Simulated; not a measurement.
**Molecular dynamics of Ba8Ti8O24F, charge -1**

input.yaml

```yaml
accuracy: low
crystal:
  lattice:
    - [8.011733, 0.0, 0.0]
    - [0.0, 8.011733, 0.0]
    - [0.0, 0.0, 8.011733]
  atoms:
    - { symbol: Ba, position: [-0.00459579, -0.00719332, 0.01283316] }
    - { symbol: Ti, position: [0.23723088, 0.24573329, 0.26123405] }
    - { symbol: O, position: [0.24343326, 0.25701442, -0.01002211] }
    - { symbol: O, position: [0.25269433, 0.01440695, 0.24885458] }
    - { symbol: O, position: [0.00562465, 0.25904956, 0.2479198] }
    - { symbol: Ba, position: [-0.0059823, -0.01108946, 0.49300972] }
    - { symbol: Ti, position: [0.21430042, 0.23650467, 0.75646214] }
    - { symbol: O, position: [0.24330764, 0.25836419, 0.49842454] }
    - { symbol: O, position: [0.27826797, 0.00563821, 0.74779654] }
    - { symbol: O, position: [0.00663223, 0.14237112, 0.75047988] }
    - { symbol: Ba, position: [-0.0059059, 0.51375475, 0.02285394] }
    - { symbol: Ti, position: [0.24660334, 0.74537952, 0.2570768] }
    - { symbol: O, position: [0.25571864, 0.75917185, -0.00058017] }
    - { symbol: O, position: [0.25468766, 0.50964944, 0.24812418] }
    - { symbol: O, position: [0.00951421, 0.75615483, 0.24812394] }
    - { symbol: Ba, position: [-0.00826781, 0.51651966, 0.48267568] }
    - { symbol: Ti, position: [0.24462695, 0.74809742, 0.76013319] }
    - { symbol: O, position: [0.25587694, 0.75862594, 0.49022341] }
    - { symbol: O, position: [0.28339619, 0.52345286, 0.74816453] }
    - { symbol: O, position: [0.00981008, 0.75831717, 0.74812774] }
    - { symbol: Ba, position: [0.49378319, 0.00605714, -0.00286259] }
    - { symbol: Ti, position: [0.73862052, 0.24464837, 0.25919033] }
    - { symbol: O, position: [0.76020311, 0.25802998, -0.00538672] }
    - { symbol: O, position: [0.74910941, 0.01134129, 0.24705608] }
    - { symbol: O, position: [0.50519785, 0.25755127, 0.24896823] }
    - { symbol: Ba, position: [0.4960277, 0.00392164, 0.50830648] }
    - { symbol: Ti, position: [0.74786996, 0.23903367, 0.75919927] }
    - { symbol: O, position: [0.76045857, 0.2581235, 0.49234336] }
    - { symbol: O, position: [0.73481647, 0.00412614, 0.74707473] }
    - { symbol: O, position: [0.52028195, 0.25563471, 0.74690943] }
    - { symbol: Ba, position: [0.49487091, 0.4955772, -0.00419389] }
    - { symbol: Ti, position: [0.73049146, 0.7472854, 0.25516476] }
    - { symbol: O, position: [0.74984964, 0.75796771, -0.00059945] }
    - { symbol: O, position: [0.74595875, 0.51241181, 0.24709933] }
    - { symbol: O, position: [0.5018225, 0.76008001, 0.24583365] }
    - { symbol: Ba, position: [0.4970777, 0.49847776, 0.50926866] }
    - { symbol: Ti, position: [0.73788055, 0.7466516, 0.76003843] }
    - { symbol: O, position: [0.74869475, 0.75834852, 0.48937682] }
    - { symbol: O, position: [0.73920602, 0.51754089, 0.74595667] }
    - { symbol: O, position: [0.50834944, 0.7612848, 0.74803108] }
    - { symbol: F, position: [0.02123324, 0.40819728, 0.75167056] }
total_charge: -1
basis:
  ecutwfc: 420.0
kpoints:
  mp_grid: { grid: [2, 2, 2] }
hamiltonian:
  xc: pbesol
  pseudopotentials: { kind: paw, paw: { folder: soft_1 } }
scf:
  occupations: { method: fermi_dirac, width: 0.05 }
  lower_state_search: "off"
md:
  timestep: 1.5
  n_steps: 130
  ensemble: nve
  temperature: 1200.0
  initial_velocities: maxwell_boltzmann
  seed: 458346
```

Run as:

```bash
$ dft run input.yaml --threads 4 --pin off --max-ram 10240MiB --backend cpu --events-out ev --progress --plain --runs-dir out
```

It starts from a relaxed structure.

Output, in part (step lines):

```
md step     0: t =     0.00 fs  T =  1200.0 K  F+E_penalty+E_count = -81006.58280360 eV  E_kin = 6.204480 eV  conserved = -81000.37832365 eV  (16 SCF iters)
md step     1: t =     1.50 fs  T =  1189.8 K  F+E_penalty+E_count = -81006.52989899 eV  E_kin = 6.151598 eV  conserved = -81000.37830128 eV  (7 SCF iters)
md step     2: t =     3.00 fs  T =  1159.4 K  F+E_penalty+E_count = -81006.37253396 eV  E_kin = 5.994688 eV  conserved = -81000.37784597 eV  (7 SCF iters)
md step     3: t =     4.50 fs  T =  1110.5 K  F+E_penalty+E_count = -81006.11887907 eV  E_kin = 5.741904 eV  conserved = -81000.37697520 eV  (7 SCF iters)
md step     4: t =     6.00 fs  T =  1046.0 K  F+E_penalty+E_count = -81005.78372737 eV  E_kin = 5.407984 eV  conserved = -81000.37574367 eV  (7 SCF iters)
md step     5: t =     7.50 fs  T =   969.6 K  F+E_penalty+E_count = -81005.38753260 eV  E_kin = 5.013280 eV  conserved = -81000.37425265 eV  (4 SCF iters)
md step     6: t =     9.00 fs  T =   886.2 K  F+E_penalty+E_count = -81004.95473731 eV  E_kin = 4.582089 eV  conserved = -81000.37264848 eV  (3 SCF iters)
md step     7: t =    10.50 fs  T =   800.8 K  F+E_penalty+E_count = -81004.51141068 eV  E_kin = 4.140303 eV  conserved = -81000.37110737 eV  (3 SCF iters)
[... lines left out ...]
```

The steps, from the saved trajectory:

```json
{"time (fs)": "0", "T (K)": "1200", "potential energy less start (eV)": "0.000", "conserved less start (meV/atom)": "0.00"}
{"time (fs)": "6", "T (K)": "1046", "potential energy less start (eV)": "0.799", "conserved less start (meV/atom)": "0.06"}
{"time (fs)": "12", "T (K)": "718", "potential energy less start (eV)": "2.500", "conserved less start (meV/atom)": "0.21"}
{"time (fs)": "18", "T (K)": "476", "potential energy less start (eV)": "3.752", "conserved less start (meV/atom)": "0.24"}
{"time (fs)": "24", "T (K)": "392", "potential energy less start (eV)": "4.185", "conserved less start (meV/atom)": "0.20"}
{"time (fs)": "30", "T (K)": "411", "potential energy less start (eV)": "4.086", "conserved less start (meV/atom)": "0.20"}
{"time (fs)": "36", "T (K)": "514", "potential energy less start (eV)": "3.554", "conserved less start (meV/atom)": "0.16"}
{"time (fs)": "42", "T (K)": "634", "potential energy less start (eV)": "2.932", "conserved less start (meV/atom)": "0.11"}
{"time (fs)": "48", "T (K)": "668", "potential energy less start (eV)": "2.753", "conserved less start (meV/atom)": "0.11"}
{"time (fs)": "54", "T (K)": "621", "potential energy less start (eV)": "3.003", "conserved less start (meV/atom)": "0.18"}
{"time (fs)": "60", "T (K)": "599", "potential energy less start (eV)": "3.115", "conserved less start (meV/atom)": "0.17"}
{"time (fs)": "66", "T (K)": "600", "potential energy less start (eV)": "3.105", "conserved less start (meV/atom)": "0.13"}
{"time (fs)": "72", "T (K)": "555", "potential energy less start (eV)": "3.344", "conserved less start (meV/atom)": "0.16"}
{"time (fs)": "78", "T (K)": "520", "potential energy less start (eV)": "3.525", "conserved less start (meV/atom)": "0.21"}
{"time (fs)": "84", "T (K)": "560", "potential energy less start (eV)": "3.316", "conserved less start (meV/atom)": "0.14"}
{"time (fs)": "90", "T (K)": "579", "potential energy less start (eV)": "3.215", "conserved less start (meV/atom)": "0.10"}
{"time (fs)": "96", "T (K)": "519", "potential energy less start (eV)": "3.529", "conserved less start (meV/atom)": "0.18"}
{"time (fs)": "102", "T (K)": "518", "potential energy less start (eV)": "3.536", "conserved less start (meV/atom)": "0.20"}
{"time (fs)": "108", "T (K)": "613", "potential energy less start (eV)": "3.037", "conserved less start (meV/atom)": "0.09"}
{"time (fs)": "114", "T (K)": "622", "potential energy less start (eV)": "2.990", "conserved less start (meV/atom)": "0.10"}
{"time (fs)": "120", "T (K)": "547", "potential energy less start (eV)": "3.386", "conserved less start (meV/atom)": "0.20"}
{"time (fs)": "126", "T (K)": "544", "potential energy less start (eV)": "3.398", "conserved less start (meV/atom)": "0.19"}
{"time (fs)": "132", "T (K)": "604", "potential energy less start (eV)": "3.084", "conserved less start (meV/atom)": "0.12"}
{"time (fs)": "138", "T (K)": "609", "potential energy less start (eV)": "3.060", "conserved less start (meV/atom)": "0.14"}
{"time (fs)": "144", "T (K)": "596", "potential energy less start (eV)": "3.133", "conserved less start (meV/atom)": "0.19"}
{"time (fs)": "150", "T (K)": "633", "potential energy less start (eV)": "2.937", "conserved less start (meV/atom)": "0.15"}
{"time (fs)": "156", "T (K)": "657", "potential energy less start (eV)": "2.812", "conserved less start (meV/atom)": "0.12"}
{"time (fs)": "162", "T (K)": "624", "potential energy less start (eV)": "2.985", "conserved less start (meV/atom)": "0.16"}
{"time (fs)": "168", "T (K)": "602", "potential energy less start (eV)": "3.101", "conserved less start (meV/atom)": "0.17"}
{"time (fs)": "174", "T (K)": "612", "potential energy less start (eV)": "3.048", "conserved less start (meV/atom)": "0.15"}
{"time (fs)": "180", "T (K)": "623", "potential energy less start (eV)": "2.992", "conserved less start (meV/atom)": "0.16"}
{"time (fs)": "186", "T (K)": "652", "potential energy less start (eV)": "2.840", "conserved less start (meV/atom)": "0.16"}
{"time (fs)": "192", "T (K)": "697", "potential energy less start (eV)": "2.609", "conserved less start (meV/atom)": "0.14"}
```

All steps were run. The conserved energy stayed within 0.25 meV per atom of its start (net change 0.13 meV per atom), so the integration is sound. Over the second half the temperature averaged 0.51 of the 1200 K drawn at the start: a run that starts near a minimum puts about half its kinetic energy into the potential. A run of 0.2 ps of so small a system gives no equilibrium averages. Limits of this set-up: coarse k mesh, PAW files made for another functional, a small cell, in which the defect meets its images, a typed lattice constant that wasn't relaxed here, low accuracy level, charged cell in a uniform background, uncorrected.

Mean squared displacements from the first frame to the last, about the centre of mass: Ba 0.01 Å², Ti 0.04 Å², O 0.06 Å², F 0.79 Å².

Last frame:

```xyz
41
Lattice="8.0117 0.0000 0.0000 0.0000 8.0117 0.0000 0.0000 0.0000 8.0117" Properties=species:S:1:pos:R:3
Ba 0.016 -0.047 0.014
Ti 2.039 2.127 2.084
O 1.998 1.944 0.099
O 2.036 -0.077 1.964
O -0.007 1.902 2.144
Ba -0.002 -0.011 3.897
Ti 1.954 1.995 6.043
O 2.135 2.048 3.955
O 2.276 0.008 6.057
O 0.260 1.519 5.964
Ba -0.056 4.060 0.068
Ti 2.099 6.023 2.073
O 1.949 6.106 -0.142
O 1.999 3.951 1.939
O -0.054 5.929 2.029
Ba -0.038 4.018 3.951
Ti 1.900 6.154 6.091
O 2.011 6.072 3.843
O 1.956 3.911 6.250
O 0.096 6.180 6.054
Ba 3.972 0.104 0.019
Ti 6.015 2.070 2.132
O 6.110 2.229 -0.026
O 6.113 -0.106 2.095
O 4.016 1.763 2.029
Ba 4.000 0.053 3.979
Ti 5.895 1.877 6.062
O 5.968 1.951 4.042
O 5.888 0.114 6.122
O 4.012 2.051 6.010
Ba 3.907 4.022 0.071
Ti 6.096 6.004 1.910
O 6.067 6.102 -0.046
O 5.964 3.881 1.930
O 3.926 5.949 1.921
Ba 3.928 3.889 4.170
Ti 5.795 5.971 6.031
O 5.995 6.106 4.047
O 5.431 4.272 6.119
O 3.886 6.101 5.976
F -0.714 3.305 5.910
```

The run took 24 min on 4 threads of Arm Neoverse V1, on a shared host, peak memory 3 GiB.
